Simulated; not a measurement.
# CoO: under pressure, part 3 of 4

The task, for CoO: follow cell and modes under pressure.

DFT PBE+U, scalar-relativistic, plane waves, PAW. The steps go on from the part before.

## Step 5: Relaxing at 6 GPa

What is minimised here is the enthalpy; the energy can go up as the cell is squeezed.

input.yaml

```yaml
crystal:
  lattice:
    - [1.531058087, 0.8839567987, 2.4638797315]
    - [-1.531058087, 0.8839567987, 2.4638797315]
    - [0.0, -1.7679135973, 2.4638797315]
  atoms:
    - { symbol: Co, position: [0.0, 0.0, 0.0], spin: 2.87 }
    - { symbol: O, position: [0.5, 0.5, 0.5], spin: 0.25 }
basis:
  ecutwfc: 420
kpoints:
  mp_grid: { grid: [12, 12, 12] }
hamiltonian:
  xc: pbe
  hubbard: { sites: [{ species: Co, l: d, u_eff: 3.32 }] }
scf:
  occupations: { method: gaussian, width: 0.02 }
output:
  forces: true
  stress: true
  eigenvalues: true
  populations: true
magnetization:
  spin_polarized: true
relax:
  adjacent_minimum: "off"
  f_tol: 0.001
  max_steps: 60
  cell: { stress_tol: 0.02, p_target: 6.0 }
```

Launch:

```
$ dft run input.yaml --threads 1 --pin off --max-ram 3072MiB --backend cpu --events-out ev --progress --plain --runs-dir out
```

Output:

```text
Warning: RAYON_NUM_THREADS=1 ignored (pool sized by the plan → 1); use --threads N
Co: projections on atomic orbitals take those of the free atom [Ne] 3s2 3p6 3d7 4s2, of charge +0.00 (hamiltonian.pseudopotentials.projection_atoms); the dataset's partial waves leave at most 1.4e-6 of an orbital's norm unspanned inside its sphere
O: projections on atomic orbitals take those of the free atom [He] 2s2 2p4, of charge +0.00 (hamiltonian.pseudopotentials.projection_atoms); the dataset's partial waves leave at most 1.9e-8 of an orbital's norm unspanned inside its sphere
Engine: dft, x86_64-unknown-linux-gnu
Pseudopotentials: kind: paw
Pseudopotential: Co, paw, valence charge 17, recommended cutoff 420 eV (normal), Co.paw
Pseudopotential: O, paw, valence charge 6, recommended cutoff 420 eV (normal), O.paw
Functional definition: PBE
  parameter kappa = 0.804
  parameter beta = 0.06672455060314922
  exchange = pbe_x(kappa = kappa, mu = beta*pi^2/3)
  correlation = pbe_c(beta = beta)
Crystal: 2 atoms, lattice volume = 20.008 Å³
Basis set: ecut = 420 eV, 399 PW (Γ), exchange–correlation on 48×48×48 points (8 copies of the dense FFT grid, shifted against one another)
Bands: 18, of which v1, the nominal top of the filled ones, is band 12 counted from 1 (11 counted from 0)
Symmetry: 12 space group operations
Space group: R-3m (ITA 166), of the structure as read, at distance tolerance 2.7e-5 Å
Magnetic group: BNS 166.97 (UNI 1327), of the structure as read, at distance tolerance 2.7e-5 Å
k-points: 189 of 1728
Non-local potential: Co, projectors of the file, l = 0: 3, l = 1: 2, l = 2: 3, l = 3: 1
Non-local potential: O, projectors of the file, l = 0: 2, l = 1: 2, l = 2: 1
PAW form: soft (Blöchl's): semilocal exchange-correlation on the pseudo side does not see the compensation charge
PAW one-centre angular grid: Co, 590 points (default); XC on 64 Gauss nodes
PAW one-centre angular grid: O, 110 points (default); XC on 64 Gauss nodes
Initial density: superposition of atomic densities (chi_scale 0.1, normalization cell, long waves kept (reshape's long-wave potential 0.00 eV rms))
Starting moments: Σ|m| = 3.12 μB on 2 of 2 sites
Initial wavefunctions: pseudopotential atomic-orbital guess
Functional: x = pbe(κ = 0.804, μ = 0.2195149727645171), c = pbe(β = 0.06672455060314922)
SCF iter   1: F=—  HF=-5692.210288 eV  |F-HF|=—  |Δ(HF+E_count)|=         —  Δρ=3.55e-1 (↑1.16e-1 ↓3.55e-1)  dr2=3.22e1  dr2_m=3.77e0  M=1.594 μB ∫|m|=1.594 μB  β_m=0.30  ethr=3.10e-3  ⟨swp⟩=5.0  Hψ=29813  notcnv=0
preconditioner: auto → none  [metal: Δε(μ)=0.001 eV  Ē_g=16.053 eV  σ=0.020 eV  W_gap=0.03  n_scr=8 (ndim 8)  ℏωp=32.2 eV  f_vac=0.000  D(μ)=4.44/eV (n_scr^D=76)  sad-step TF]
SCF iter   2: F=—  HF=-5690.324339 eV  |F-HF|=—  |Δ(HF+E_count)|=    1.89e0  Δρ=1.26e-1 (↑5.61e-2 ↓1.26e-1)  dr2=2.13e0  dr2_m=7.39e-1  M=3.000 μB ∫|m|=3.007 μB  β_m=0.30  ethr=3.10e-3  ⟨swp⟩=3.0  Hψ=17976  notcnv=0  defer=498
SCF iter   3: F=—  HF=-5690.206349 eV  |F-HF|=—  |Δ(HF+E_count)|=   1.18e-1  Δρ=7.44e-2 (↑3.32e-2 ↓7.44e-2)  dr2=4.52e-1  dr2_m=3.57e-1  M=3.000 μB ∫|m|=3.006 μB  β_m=1.00  ethr=3.10e-3  ⟨swp⟩=2.1  Hψ=13381  notcnv=0  defer=476
SCF iter   4: F=—  HF=-5690.324877 eV  |F-HF|=—  |Δ(HF+E_count)|=   1.19e-1  Δρ=1.28e-2 (↑8.70e-3 ↓1.28e-2)  dr2=1.96e-2  dr2_m=3.83e-3  M=3.000 μB ∫|m|=3.010 μB  β_m=0.30  ethr=1.96e-3  ⟨swp⟩=2.4  Hψ=15355  notcnv=0  defer=486
SCF iter   5: F=—  HF=-5690.448288 eV  |F-HF|=—  |Δ(HF+E_count)|=   1.23e-1  Δρ=1.24e-2 (↑6.00e-3 ↓1.24e-2)  dr2=4.47e-2  dr2_m=3.38e-3  M=3.000 μB ∫|m|=3.014 μB  β_m=1.00  ethr=8.53e-5  ⟨swp⟩=2.8  Hψ=13375  notcnv=0  defer=484
SCF iter   6: F=—  HF=-5690.496988 eV  |F-HF|=—  |Δ(HF+E_count)|=   4.87e-2  Δρ=5.37e-3 (↑4.85e-3 ↓5.37e-3)  dr2=1.76e-2  dr2_m=1.20e-4  M=3.000 μB ∫|m|=3.016 μB  β_m=1.00  ethr=8.53e-5  ⟨swp⟩=2.3  Hψ=10998  notcnv=0  defer=484
SCF iter   7: F=—  HF=-5690.524958 eV  |F-HF|=—  |Δ(HF+E_count)|=   2.80e-2  Δρ=2.42e-3 (↑2.29e-3 ↓2.42e-3)  dr2=2.80e-3  dr2_m=1.74e-4  M=3.000 μB ∫|m|=3.017 μB  β_m=0.30  ethr=7.66e-5  ⟨swp⟩=2.0  Hψ=9420  notcnv=0  defer=482
SCF iter   8: F=—  HF=-5690.543319 eV  |F-HF|=—  |Δ(HF+E_count)|=   1.84e-2  Δρ=7.21e-3 (↑2.33e-3 ↓7.21e-3)  dr2=1.31e-2  dr2_m=1.73e-3  M=2.977 μB ∫|m|=2.993 μB  β_m=0.30  ethr=1.22e-5  ⟨swp⟩=2.6  Hψ=12220  notcnv=0  defer=482
SCF iter   9: F=—  HF=-5690.552374 eV  |F-HF|=—  |Δ(HF+E_count)|=   9.06e-3  Δρ=6.22e-3 (↑9.83e-4 ↓6.22e-3)  dr2=1.46e-3  dr2_m=1.97e-3  M=2.993 μB ∫|m|=3.010 μB  β_m=1.00  ethr=1.22e-5  ⟨swp⟩=2.4  Hψ=11121  notcnv=0  defer=478
SCF iter  10: F=—  HF=-5690.566333 eV  |F-HF|=—  |Δ(HF+E_count)|=   1.40e-2  Δρ=1.36e-2 (↑3.60e-3 ↓1.36e-2)  dr2=1.22e-2  dr2_m=4.69e-3  M=2.995 μB ∫|m|=3.013 μB  β_m=0.30  ethr=6.35e-6  ⟨swp⟩=2.2  Hψ=12419  notcnv=0  defer=478
SCF iter  11: F=—  HF=-5690.597755 eV  |F-HF|=—  |Δ(HF+E_count)|=   3.14e-2  Δρ=2.50e-2 (↑4.89e-3 ↓2.50e-2)  dr2=3.68e-2  dr2_m=1.86e-2  M=2.991 μB ∫|m|=3.009 μB  β_m=0.30  ethr=6.35e-6  ⟨swp⟩=1.8  Hψ=8197  notcnv=0  defer=478
SCF iter  12: F=—  HF=-5690.658123 eV  |F-HF|=—  |Δ(HF+E_count)|=   6.04e-2  Δρ=3.04e-2 (↑8.49e-3 ↓3.04e-2)  dr2=6.11e-2  dr2_m=2.23e-2  M=3.000 μB ∫|m|=3.018 μB  β_m=0.30  ethr=6.35e-6  ⟨swp⟩=2.0  Hψ=8702  notcnv=0  defer=487
SCF iter  13: F=—  HF=-5690.710008 eV  |F-HF|=—  |Δ(HF+E_count)|=   5.19e-2  Δρ=2.77e-2 (↑1.15e-2 ↓2.77e-2)  dr2=6.41e-2  dr2_m=1.23e-2  M=3.000 μB ∫|m|=3.018 μB  β_m=0.30  ethr=6.35e-6  ⟨swp⟩=2.3  Hψ=10692  notcnv=0  defer=505
SCF iter  14: F=—  HF=-5690.740350 eV  |F-HF|=—  |Δ(HF+E_count)|=   3.03e-2  Δρ=2.54e-2 (↑1.43e-2 ↓2.54e-2)  dr2=6.55e-2  dr2_m=6.10e-3  M=3.000 μB ∫|m|=3.018 μB  β_m=0.30  ethr=6.35e-6  ⟨swp⟩=2.0  Hψ=8350  notcnv=0  defer=509
SCF iter  15: F=—  HF=-5690.755802 eV  |F-HF|=—  |Δ(HF+E_count)|=   1.55e-2  Δρ=2.32e-2 (↑1.60e-2 ↓2.32e-2)  dr2=6.38e-2  dr2_m=2.87e-3  M=3.000 μB ∫|m|=3.018 μB  β_m=0.30  ethr=6.35e-6  ⟨swp⟩=1.6  Hψ=7533  notcnv=0  defer=511
SCF iter  16: F=—  HF=-5690.762190 eV  |F-HF|=—  |Δ(HF+E_count)|=   6.39e-3  Δρ=2.10e-2 (↑1.68e-2 ↓2.10e-2)  dr2=5.82e-2  dr2_m=1.31e-3  M=3.000 μB ∫|m|=3.017 μB  β_m=0.30  ethr=6.35e-6  ⟨swp⟩=1.3  Hψ=6993  notcnv=0  defer=518
SCF iter  17: F=—  HF=-5690.766295 eV  |F-HF|=—  |Δ(HF+E_count)|=   4.10e-3  Δρ=1.97e-2 (↑1.75e-2 ↓1.97e-2)  dr2=5.65e-2  dr2_m=7.02e-4  M=3.000 μB ∫|m|=3.017 μB  β_m=0.30  ethr=6.35e-6  ⟨swp⟩=1.0  Hψ=7024  notcnv=0  defer=520
SCF iter  18: F=—  HF=-5690.769408 eV  |F-HF|=—  |Δ(HF+E_count)|=   3.11e-3  Δρ=1.91e-2 (↑1.83e-2 ↓1.91e-2)  dr2=5.76e-2  dr2_m=5.44e-4  M=3.000 μB ∫|m|=3.017 μB  β_m=0.30  ethr=6.35e-6  ⟨swp⟩=1.0  Hψ=6618  notcnv=0  defer=521
SCF iter  19: F=—  HF=-5690.773492 eV  |F-HF|=—  |Δ(HF+E_count)|=   4.08e-3  Δρ=1.99e-2 (↑1.94e-2 ↓1.99e-2)  dr2=7.02e-2  dr2_m=7.57e-4  M=3.000 μB ∫|m|=3.017 μB  β_m=0.30  ethr=6.35e-6  ⟨swp⟩=2.2  Hψ=10505  notcnv=0  defer=521
SCF iter  20: F=—  HF=-5690.746255 eV  |F-HF|=—  |Δ(HF+E_count)|=   2.72e-2  Δρ=1.16e-2 (↑1.16e-2 ↓8.48e-3)  dr2=1.73e-2  dr2_m=1.26e-3  M=3.000 μB ∫|m|=3.016 μB  β_m=1.00  ethr=6.35e-6  ⟨swp⟩=2.1  Hψ=13358  notcnv=0  defer=521
SCF iter  21: F=—  HF=-5690.745552 eV  |F-HF|=—  |Δ(HF+E_count)|=   7.03e-4  Δρ=9.12e-3 (↑9.12e-3 ↓7.97e-3)  dr2=2.84e-2  dr2_m=1.95e-3  M=3.000 μB ∫|m|=3.015 μB  β_m=0.30  ethr=6.35e-6  ⟨swp⟩=2.5  Hψ=14729  notcnv=0  defer=538
SCF iter  22: F=—  HF=-5690.741122 eV  |F-HF|=—  |Δ(HF+E_count)|=   4.43e-3  Δρ=5.57e-3 (↑5.57e-3 ↓2.74e-3)  dr2=1.80e-3  dr2_m=1.15e-3  M=3.000 μB ∫|m|=3.016 μB  β_m=1.00  ethr=6.35e-6  ⟨swp⟩=2.6  Hψ=12871  notcnv=0  defer=537
SCF iter  23: F=—  HF=-5690.745526 eV  |F-HF|=—  |Δ(HF+E_count)|=   4.40e-3  Δρ=2.58e-3 (↑2.41e-3 ↓2.58e-3)  dr2=1.06e-3  dr2_m=2.05e-4  M=3.000 μB ∫|m|=3.016 μB  β_m=0.30  ethr=6.35e-6  ⟨swp⟩=2.0  Hψ=12912  notcnv=0  defer=537
Mixer restart at iter 23: flushing history
spin-set hold released at iteration 23 (site moments' squared step at or under half its running peak, from the soft ceiling on): the magnetisation degrees of freedom join the quasi-Newton model from the next iteration; the mixer history was flushed
SCF iter  24: F=—  HF=-5690.748619 eV  |F-HF|=—  |Δ(HF+E_count)|=   3.09e-3  Δρ=2.55e-3 (↑1.60e-3 ↓2.55e-3)  dr2=4.22e-4  dr2_m=3.23e-4  M=3.000 μB ∫|m|=3.016 μB  β_m=0.65  ethr=4.59e-6  ⟨swp⟩=1.6  Hψ=7197  notcnv=0  defer=537
SCF iter  25: F=—  HF=-5690.755420 eV  |F-HF|=—  |Δ(HF+E_count)|=   6.80e-3  Δρ=3.80e-3 (↑1.98e-3 ↓3.80e-3)  dr2=3.28e-3  dr2_m=4.05e-4  M=3.000 μB ∫|m|=3.016 μB  β_m=0.55  ethr=1.84e-6  ⟨swp⟩=2.0  Hψ=12536  notcnv=0  defer=537
Mixer restart at iter 25: flushing history
SCF iter  26: F=—  HF=-5694.324758 eV  |F-HF|=—  |Δ(HF+E_count)|=         —  Δρ=1.09e-1 (↑2.89e-3 ↓1.09e-1)  dr2=3.60e-1  dr2_m=5.49e-1  M=3.000 μB ∫|m|=3.004 μB  β_m=1.00  ethr=1.84e-6  ⟨swp⟩=2.1  Hψ=14139  notcnv=0  defer=539
Mixer restart at iter 26: flushing history
SCF iter  27: F=—  HF=-5691.426803 eV  |F-HF|=—  |Δ(HF+E_count)|=    2.90e0  Δρ=1.28e-2 (↑8.44e-3 ↓1.28e-2)  dr2=4.82e-2  dr2_m=2.46e-3  M=3.000 μB ∫|m|=3.008 μB  β_m=0.82  ethr=2.17e-4  ⟨swp⟩=3.0  Hψ=16695  notcnv=0  defer=609
SCF iter  28: F=—  HF=-5691.472000 eV  |F-HF|=—  |Δ(HF+E_count)|=   4.52e-2  Δρ=2.36e-2 (↑1.92e-2 ↓2.36e-2)  dr2=2.31e-1  dr2_m=2.17e-3  M=3.000 μB ∫|m|=3.006 μB  β_m=0.48  ethr=2.10e-4  ⟨swp⟩=3.0  Hψ=17233  notcnv=0  defer=611  recentre
SCF iter  29: F=—  HF=-5691.415235 eV  |F-HF|=—  |Δ(HF+E_count)|=   5.68e-2  Δρ=4.15e-3 (↑1.35e-3 ↓4.15e-3)  dr2=3.78e-3  dr2_m=6.37e-4  M=3.000 μB ∫|m|=3.008 μB  β_m=0.50  ethr=2.10e-4  ⟨swp⟩=3.0  Hψ=14447  notcnv=0  defer=613
SCF iter  30: F=—  HF=-5691.414780 eV  |F-HF|=—  |Δ(HF+E_count)|=   4.55e-4  Δρ=1.21e-3 (↑8.69e-4 ↓1.21e-3)  dr2=5.39e-5  dr2_m=1.68e-4  M=3.000 μB ∫|m|=3.008 μB  β_m=0.70  ethr=1.64e-5  ⟨swp⟩=2.1  Hψ=11382  notcnv=0  defer=613
SCF iter  31: F=—  HF=-5691.415125 eV  |F-HF|=—  |Δ(HF+E_count)|=   3.45e-4  Δρ=6.71e-4 (↑1.61e-4 ↓6.71e-4)  dr2=3.23e-5  dr2_m=1.82e-5  M=3.000 μB ∫|m|=3.008 μB  β_m=0.85  ethr=2.35e-7  ⟨swp⟩=2.0  Hψ=11359  notcnv=0  defer=613
SCF iter  32: F=—  HF=-5691.415175 eV  |F-HF|=—  |Δ(HF+E_count)|=   4.93e-5  Δρ=2.51e-4 (↑2.07e-5 ↓2.51e-4)  dr2=2.91e-6  dr2_m=2.84e-6  M=3.000 μB ∫|m|=3.007 μB  β_m=0.92  ethr=1.40e-7  ⟨swp⟩=2.4  Hψ=10467  notcnv=0  defer=613
SCF iter  33: F=—  HF=-5691.415186 eV  |F-HF|=—  |Δ(HF+E_count)|=         —  Δρ=6.16e-5 (↑1.87e-5 ↓6.16e-5)  dr2=1.51e-7  dr2_m=2.16e-7  M=3.000 μB ∫|m|=3.007 μB  β_m=1.00  ethr=1.27e-8  ⟨swp⟩=2.0  Hψ=10349  notcnv=0  defer=613
Mixer restart at iter 33: flushing history
SCF iter  34: F=—  HF=-5689.969592 eV  |F-HF|=—  |Δ(HF+E_count)|=         —  Δρ=2.41e-2 (↑8.18e-6 ↓2.41e-2)  dr2=7.81e-2  dr2_m=2.66e-2  M=3.000 μB ∫|m|=3.008 μB  ethr=2.17e-4  ⟨swp⟩=1.5  Hψ=7203  notcnv=0  defer=613
Mixer restart at iter 34: flushing history
SCF iter  35: F=—  HF=-5691.415186 eV  |F-HF|=—  |Δ(HF+E_count)|=         —  Δρ=2.82e-5 (↑1.87e-5 ↓2.82e-5)  dr2=7.29e-8  dr2_m=6.61e-8  M=3.000 μB ∫|m|=3.007 μB  β_m=0.92  ethr=6.56e-10  ⟨swp⟩=4.9  Hψ=27863  notcnv=0  defer=582
SCF iter  36: F=—  HF=-5691.415186 eV  |F-HF|=—  |Δ(HF+E_count)|=   1.79e-7  Δρ=3.60e-5 (↑2.11e-5 ↓3.60e-5)  dr2=4.38e-7  dr2_m=2.15e-8  M=3.000 μB ∫|m|=3.007 μB  β_m=0.81  ethr=3.17e-10  ⟨swp⟩=2.0  Hψ=14145  notcnv=0  defer=582
SCF iter  37: F=—  HF=-5691.415186 eV  |F-HF|=—  |Δ(HF+E_count)|=   6.83e-9  Δρ=2.87e-5 (↑2.13e-5 ↓2.87e-5)  dr2=3.41e-7  dr2_m=8.94e-9  M=3.000 μB ∫|m|=3.007 μB  β_m=0.65  ethr=3.17e-10  ⟨swp⟩=2.0  Hψ=10546  notcnv=0  defer=582
SCF iter  38: F=-5691.415186 eV  HF=-5691.415186 eV  |F-HF|=1.80e-8  |Δ(HF+E_count)|=   5.00e-8  Δρ=8.28e-6 (↑5.37e-6 ↓8.28e-6)  dr2=2.35e-8  dr2_m=1.47e-9  M=3.000 μB ∫|m|=3.007 μB  ethr=3.17e-10  ⟨swp⟩=5.8  Hψ=26700  notcnv=0
SCF 1 converged in 38 iterations: F = -5691.415186 eV  dr2 = 2.35e-8
relax step   1: F+E_penalty+E_count = -5691.41518580 eV  Δ(F+E_penalty+E_count) = +0.000e0 eV  max|allowed force component| = 1.085e-30 eV/Å  Δτ_max = 0.0000 Å  P = +1.998 GPa  Ω = 20.008 Å³  (38 SCF iters, dr2 threshold 1.00e-7 eV, accepted)
[... 14 lines left out ...]
relax step   2: F+E_penalty+E_count = -5691.41102469 eV  Δ(F+E_penalty+E_count) = +4.161e-3 eV  max|allowed force component| = 1.052e-30 eV/Å  Δτ_max = 0.0000 Å  P = +4.529 GPa  Ω = 19.742 Å³  energy of the carried Pulay correction = +1.216e-3 eV  (6 SCF iters, dr2 threshold 2.00e-7 eV, accepted)
[... 11 lines left out ...]
relax step   3: F+E_penalty+E_count = -5691.40675304 eV  Δ(F+E_penalty+E_count) = +4.272e-3 eV  max|allowed force component| = 1.183e-30 eV/Å  Δτ_max = 0.0000 Å  P = +6.043 GPa  Ω = 19.592 Å³  energy of the carried Pulay correction = +1.915e-3 eV  (6 SCF iters, dr2 threshold 2.00e-7 eV, accepted)
[... 9 lines left out ...]
relax step   4: F+E_penalty+E_count = -5691.40689343 eV  Δ(F+E_penalty+E_count) = -1.404e-4 eV  max|allowed force component| = 1.118e-30 eV/Å  Δτ_max = 0.0000 Å  P = +5.999 GPa  Ω = 19.596 Å³  energy of the carried Pulay correction = +1.896e-3 eV  (5 SCF iters, dr2 threshold 7.67e-9 eV, accepted)
[... 10 lines left out ...]
relax step   5: F+E_penalty+E_count = -5691.40515901 eV  Δ(F+E_penalty+E_count) = +1.734e-3 eV  max|allowed force component| = 1.367e-29 eV/Å  Δτ_max = 0.0000 Å  P = +5.873 GPa  Ω = 19.596 Å³  stress off target by 1.30e-1 GPa  SCF on the basis re-selected at this cell (its energy is not comparable with the rows above)  (7 SCF iters)
[... 9 lines left out ...]
relax step   6: F+E_penalty+E_count = -5691.40476082 eV  Δ(F+E_penalty+E_count) = +3.982e-4 eV  max|allowed force component| = 2.419e-29 eV/Å  Δτ_max = 0.0000 Å  P = +5.997 GPa  Ω = 19.583 Å³  energy of the carried Pulay correction = +5.729e-5 eV  (4 SCF iters, dr2 threshold 4.20e-8 eV, accepted)
[... 9 lines left out ...]
relax step   7: F+E_penalty+E_count = -5691.40470966 eV  Δ(F+E_penalty+E_count) = +5.116e-5 eV  max|allowed force component| = 3.366e-29 eV/Å  Δτ_max = 0.0000 Å  P = +5.995 GPa  Ω = 19.583 Å³  stress off target by 5.49e-3 GPa  SCF on the basis re-selected at this cell (its energy is not comparable with the rows above)  (7 SCF iters)
basis re-selected at this cell: Δ(F+E_penalty+E_count) = +5.116e-5 eV, ΔP = -0.002 GPa vs the last step (what re-selecting the basis moved, of the pressure what is left beyond the Pulay correction that the steps carried, after the strain that the cell walked since its last selection, with what the two solves' SCF thresholds leave and, on support functions, any second-order correction that the steps lacked; it is no measure of the basis error at this ecutwfc). This SCF's stress stands 5.49e-3 GPa from its target on what of the cell is left free (relax.cell.stress_tol is 2.00e-2 GPa) and its largest allowed force component is 3.37e-29 eV/Å (relax.f_tol is 1.00e-3 eV/Å): within both
SCF converged after 7 iterations
Magnetization: 3.0000 μB (13.0000 up, 10.0000 down)
Absolute magnetization: 3.0055 μB (∫|ρ↑−ρ↓|, with the PAW one-centre terms)
Spin contamination: 0.0032 ħ² per cell (⟨S²⟩ above its minimum at these occupations)
Per-site moments (μB) at R_I (Å): [(2.604755257815858, 0.8825338219301336), (0.22842968596640348, 0.8825338219301336)]
Free energy (F): -5691.404710 eV
Harris-Foulkes:  -5691.404710 eV  (|F-HF|=1.82e-12)
Internal energy: -5691.404710 eV  (E = F + TS)
E sigma→0 (E₀):  -5691.404710 eV
Fermi energy:    13.875093 eV
--- Per-component energies (eV) ---
  E_band       = -322.284857
  E_kinetic    = 616.836096
  E_local      = -3452.074346  (includes V_loc(G=0)·N_el)
  E_nonlocal   = 514.674803
  E_hartree    = 1415.849210
  E_xc         = -228.690377
  E_vxc        = -293.849354  (∫ρ·V_xc dr)
  E_hubbard    = 0.509784  (on-site DFT+U / exact-exchange correction)
  E_vhub       = -11.063820  (the Hubbard potential's part of the band-sum identity)
  E_paw        = -1677.086118  (= ΣΔE_a)
  E_vpaw       = -528.509137  (= ΣTr[D̂ρ^β])
  E_aug_tail   = 0.002456  (compensation charges beyond the density's cutoff)
  E_ewald      = -2881.426218
  E_smearing   = -0.000000  (= −TS)
  E_closure    = 0.000000  (closes the sum)
  Σ components = -5691.404710   (vs F -5691.404710, Δ=0.00e0)
--- Forces (eV/Å), atoms counted from 1 ---
  atom   1  Co    -0.00000000     0.00000000     0.00000000
  atom   2  O      0.00000000     0.00000000     0.00000000
  max |Σ_I F_I| component: 6.73e-29 eV/Å
--- Stress (GPa, compression-positive) ---
        5.994507       0.000000      -0.000000
        0.000000       5.994507       0.000000
       -0.000000       0.000000       5.995868
  P = ⅓ Tr σ = 5.9950 GPa (59.950 kbar)
--- Band table (eV; the first three rows and the last of 378) ---
  k-point 0 ↑: bands = ["-83.5217", "-47.2850", "-46.5265", "-46.5265", "-6.1803", "7.8557", "8.4684", "8.4684", "9.0831", "9.0831", "10.8887", "10.8887", "10.9239", "14.5193", "30.2056", "31.4694", "31.4694", "31.5025"]
  k-point 1 ↑: bands = ["-83.5215", "-47.2856", "-46.5286", "-46.5268", "-6.1076", "7.8452", "8.2894", "8.3020", "8.9248", "9.0835", "10.5745", "11.1409", "11.1421", "15.0567", "28.7414", "31.2121", "31.2250", "32.1645"]
  k-point 2 ↑: bands = ["-83.5210", "-47.2872", "-46.5342", "-46.5276", "-5.9022", "7.6564", "7.8623", "7.9691", "8.4580", "9.1713", "10.2566", "11.6398", "11.6845", "16.1649", "26.7423", "30.2513", "30.2654", "32.5606"]
  k-point 188 ↓: bands = ["-80.2408", "-43.7985", "-43.4858", "-43.4858", "-4.4929", "6.5147", "9.5044", "9.5044", "11.4996", "11.4996", "15.6490", "17.3402", "17.3402", "18.8923", "23.9482", "27.1467", "27.1467", "34.5196"]
Occupation matrices written to <dir>
--- Relaxed structure (5 steps of the walk, 5 accepted, 2 SCFs on fresh bases) ---
  F+E_penalty+E_count = -5691.40470966 eV   max|allowed force component| = 3.366e-29 eV/Å   (the final SCF, on the basis selected at the relaxed cell)
  cell:  # Å, volume = 19.5835 Å³
    - [1.5201837858896576, 0.8776785180176458, 2.4462861153605995]
    - [-1.5201837858896576, 0.8776785180176458, 2.4462861153605995]
    - [1.725913198951929e-33, -1.7553570359856487, 2.44628611537841]
  atoms:
    - { symbol: Co, position: [-1.1613800371286166e-35, -1.1603563491219949e-35, -2.5837065711857207e-36] }
    - { symbol: O, position: [0.5000000000000001, 0.5000000000000001, 0.5000000000000001] }
--- Löwdin populations: 2 sites ---
  site symbol       q [e]    m [muB]
     0     Co     15.8021     2.7028
     1      O      7.0703     0.2918
  spilling = 0.005545 (of n_electrons = 23.000000)
```

Run time: 86 s. Hardware: 1 thread of AMD EPYC 7R43 (Zen 3), shared host; peak memory 0.54 GiB.

Relaxation path:

```
step  energy from step 1 (eV/cell)  largest force component (eV/Å)  pressure (GPa)  volume (Å³)
   1                        0.0000                          0.0000            2.00        20.01
   2                        0.0042                          0.0000            4.53        19.74
   3                        0.0084                          0.0000            6.04        19.59
   4                        0.0083                          0.0000            6.00        19.60
   5                        0.0100                          0.0000            5.87        19.60
   6                        0.0104                          0.0000            6.00        19.58
   7                        0.0105                          0.0000            5.99        19.58
```

Step 1 is the start. Steps 5, 7 each repeat the geometry before them on a plane-wave basis chosen anew, so the energy can jump there without any move.

Lengths and angles in the start's conventional setting:

«Before» is this run's own start.

|  | before | after | change |
| --- | --- | --- | --- |
| a (Å) | 3.062 | 3.040 | -0.7 % |
| b (Å) | 3.062 | 3.040 | -0.7 % |
| c (Å) | 7.392 | 7.339 | -0.7 % |
| volume (Å³/atom) | 10.00 | 9.79 | -2.1 % |
| shortest distance (Å) | 2.155 | 2.139 | -0.7 % |
| space group (0.01 Å) | R-3m | R-3m | same |

Forces and stress were held to the start's 12 operations: a distortion of lower symmetry was not tested.

By site:

| atom | moment in the atom's sphere (μB) | Löwdin electrons |
| --- | --- | --- |
| Co1 | 2.60 | 15.80 |
| O2 | 0.23 | 7.07 |

(Continued in part 4 of 4.)
